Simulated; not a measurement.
# FeNH (singlet): the correlation ladder at distance Fe1–N2 = 3.484 Å, def2-SVP, part 3 of 3

Gaussian basis; def2-SVP, core rule «outside noble gas», up to 10 orbitals frozen. Earlier steps stand in the parts before.

## Step 7: CASSCF and MRCISD+Q, 2 electrons in 2 orbitals

in.yaml reads:

```yaml
crystal:
  periodic: [false, false, false]
  atoms:
    - {symbol: Fe, position_ang: [0.000000, 0.000000, 2.662399]}
    - {symbol: N, position_ang: [0.000000, 0.000000, -0.821601]}
    - {symbol: H, position_ang: [0.000000, 0.000000, -1.840799]}
basis:
  gaussian: {orbitals: def2-SVP}
correlation: {method: fic_mrcisd_q, electrons: outside_noble_gas, active_space: {window: {electrons: 2, orbitals: 2}}}
```

Run with:

```
dft run in.yaml --threads 1 --pin off --events-out ev --progress --plain --max-ram 2393MiB
```

Log, cut to the lines that bear on the results:

```text
Functional definition: HF
  name "HF"
  cite "Fock, Z. Phys. 61, 126 (1930) doi:10.1007/BF01340294"
  parent pbe
[...]
530 factors; integrals over basis functions are off by at most 8.6e-4 eV
[...]
mean field -35834.11204727 eV, -1316.8793285038 hartree, gradient 2.3e-6 eV, S^2 0.000000; 21 other end points of the search recorded, 0 dependent functions left out; unrestricted orbitals would lower it
[...]
contracted CI cycle  13: correlation -6.62441480 eV, -0.2434427538 hartree, residual 5.23e-3 eV
contracted CI cycle  14: correlation -6.62441542 eV, -0.2434427766 hartree, residual 3.64e-3 eV
contracted CI cycle  15: correlation -6.62441563 eV, -0.2434427843 hartree, residual 1.88e-3 eV
contracted CI cycle  16: correlation -6.62441569 eV, -0.2434427865 hartree, residual 9.09e-4 eV
state -35834.69174043 eV, -1316.9006318344 hartree; corrected -35842.07442813 eV, -1317.1719406033 hartree
Total energy: -35842.07442813 eV, -1317.1719406033 hartree
```

Run time: 8 s. Hardware: 1 thread of Intel Xeon 6975P-C, shared host.

From the report: 2 determinants; active occupations 1.95, 0.05.

## Step 8: CASSCF and NEVPT2, 2 electrons in 2 orbitals

in.yaml, as its differences from that of step 7:

```diff
@@ -8,2 +8,2 @@
   gaussian: {orbitals: def2-SVP}
-correlation: {method: fic_mrcisd_q, electrons: outside_noble_gas, active_space: {window: {electrons: 2, orbitals: 2}}}
+correlation: {method: sc_nevpt2, electrons: outside_noble_gas, active_space: {window: {electrons: 2, orbitals: 2}}}
```

Launched as before.

Log, cut to the lines that bear on the results:

```text
Functional definition: HF
  name "HF"
  cite "Fock, Z. Phys. 61, 126 (1930) doi:10.1007/BF01340294"
  parent pbe
[...]
530 factors; integrals over basis functions are off by at most 8.6e-4 eV
[...]
mean field -35834.11204727 eV, -1316.8793285038 hartree, gradient 2.3e-6 eV, S^2 0.000000; 21 other end points of the search recorded, 0 dependent functions left out; unrestricted orbitals would lower it
reference -35834.11204727 eV, -1316.8793285038 hartree; 17, 17 occupied and 33, 33 virtual orbitals, 530 factors
state -35834.69174043 eV, -1316.9006318344 hartree
state -35834.69174043 eV, -1316.9006318344 hartree; corrected -35840.70714076 eV, -1317.1216937189 hartree
Total energy: -35840.70714076 eV, -1317.1216937189 hartree
```

It took 9.5 s on 1 thread of Intel Xeon 6975P-C, shared host.

From the report: 2 determinants; active occupations 1.95, 0.05.

## Step 9: CASSCF and NEVPT2, 14 electrons in 11 orbitals

in.yaml, as its differences from that of step 8:

```diff
@@ -8,2 +8,2 @@
   gaussian: {orbitals: def2-SVP}
-correlation: {method: sc_nevpt2, electrons: outside_noble_gas, active_space: {window: {electrons: 2, orbitals: 2}}}
+correlation: {method: sc_nevpt2, electrons: outside_noble_gas, active_space: {window: {electrons: 14, orbitals: 11}, shells: [{species: Fe, l: s, shell: 4}, {species: Fe, l: d, shell: 3}, {species: H, l: s, shell: 1}, {species: "N", l: s, shell: 2}, {species: "N", l: p, shell: 2}]}}
```

The command is unchanged.

Log, cut to the lines that bear on the results:

```text
Functional definition: HF
  name "HF"
  cite "Fock, Z. Phys. 61, 126 (1930) doi:10.1007/BF01340294"
  parent pbe
[...]
849 factors; integrals over basis functions are off by at most 1.2e-7 eV
[...]
mean field -35834.11210720 eV, -1316.8793307059 hartree, gradient 2.5e-6 eV, S^2 0.000000; 21 other end points of the search recorded, 0 dependent functions left out; unrestricted orbitals would lower it
reference -35834.11210720 eV, -1316.8793307059 hartree; 17, 17 occupied and 33, 33 virtual orbitals, 849 factors
state -35839.71067535 eV, -1317.0850742906 hartree
state -35839.71067535 eV, -1317.0850742906 hartree; corrected -35844.51460341 eV, -1317.2616153908 hartree
Total energy: -35844.51460341 eV, -1317.2616153908 hartree
Checks for a lower state left out: starts, orbital_swaps
```

Run time: 43 s. Hardware: 1 thread of Intel Xeon 6975P-C, shared host.

From the report: 27,476 determinants; active occupations 2.00, 2.00, 1.98, 1.50, 1.50, 1.01, 1.01, 1.00, 1.00, 0.99, 0.03.

## Step 10: Natural occupations

Natural occupations of the CASSCF valence state about the gap (report; correlated orbitals 3 to 11): 1.977, 1.504, 1.495, 1.008, 1.007, 1.000, 0.999, 0.986, 0.026. The count of effectively unpaired electrons, Σ n²(2 − n)², is 6.13; a single determinant of this spin has 0.

## Step 11: All levels against the top one

No level here is safe as a reference; UCCSD(T) serves as a yardstick only. Rows without a time come out of other runs: HF, MP2 and CCSD of CCSD(T), CCSDT of CCSDT(Q), CASSCF and MRCISD of the multireference runs. The times of UCCSD(T) include forces.

Differences are taken before rounding.

```tsv
method	energy from the lowest UHF (meV)	from UCCSD(T) (meV)	time
UMP2	-6063.3	+774.2	
UCCSD	-6655.5	+182.0	
UCCSD(T)	-6837.5	0	6.1 min
CASSCF pair	5118.8	+11956.3	
NEVPT2 pair	-896.6	+5940.9	9.5 s
MRCISD pair	-1505.6	+5331.9	
MRCISD+Q pair	-2263.8	+4573.6	8 s
CASSCF valence	99.9	+6937.4	
NEVPT2 valence	-4704.0	+2133.5	43 s
```

Not comparable, so not listed: CISD (they don't share determinant, frozen orbitals or solution with the rows shown, or repeat one).

Left out of the table: UHF (another determinant or state than the rows shown).

The program flags UCCSD(T) as in doubt (see the logs), so the zero of the table is itself unsure.

## Step 12: What came out

This closing draws on all 3 parts.

| quantity | value |
| --- | --- |
| UCCSD(T) below the UHF energy | -6.8375 eV |
| UMP2 from UCCSD(T) | +774.2 meV |
| NEVPT2 pair from UCCSD(T) | +5940.9 meV |
| MRCISD+Q pair from UCCSD(T) | +4573.6 meV |
| NEVPT2 valence from UCCSD(T) | +2133.5 meV |
| effectively unpaired electrons | 6.13 |

What this shows: The occupations show strong static correlation (6.1 unpaired electrons where one determinant has 0). Coupled cluster took another determinant than the lowest Hartree-Fock one. Warnings: restricted reference is unstable; spin contamination; coupled cluster took another determinant than the lowest.
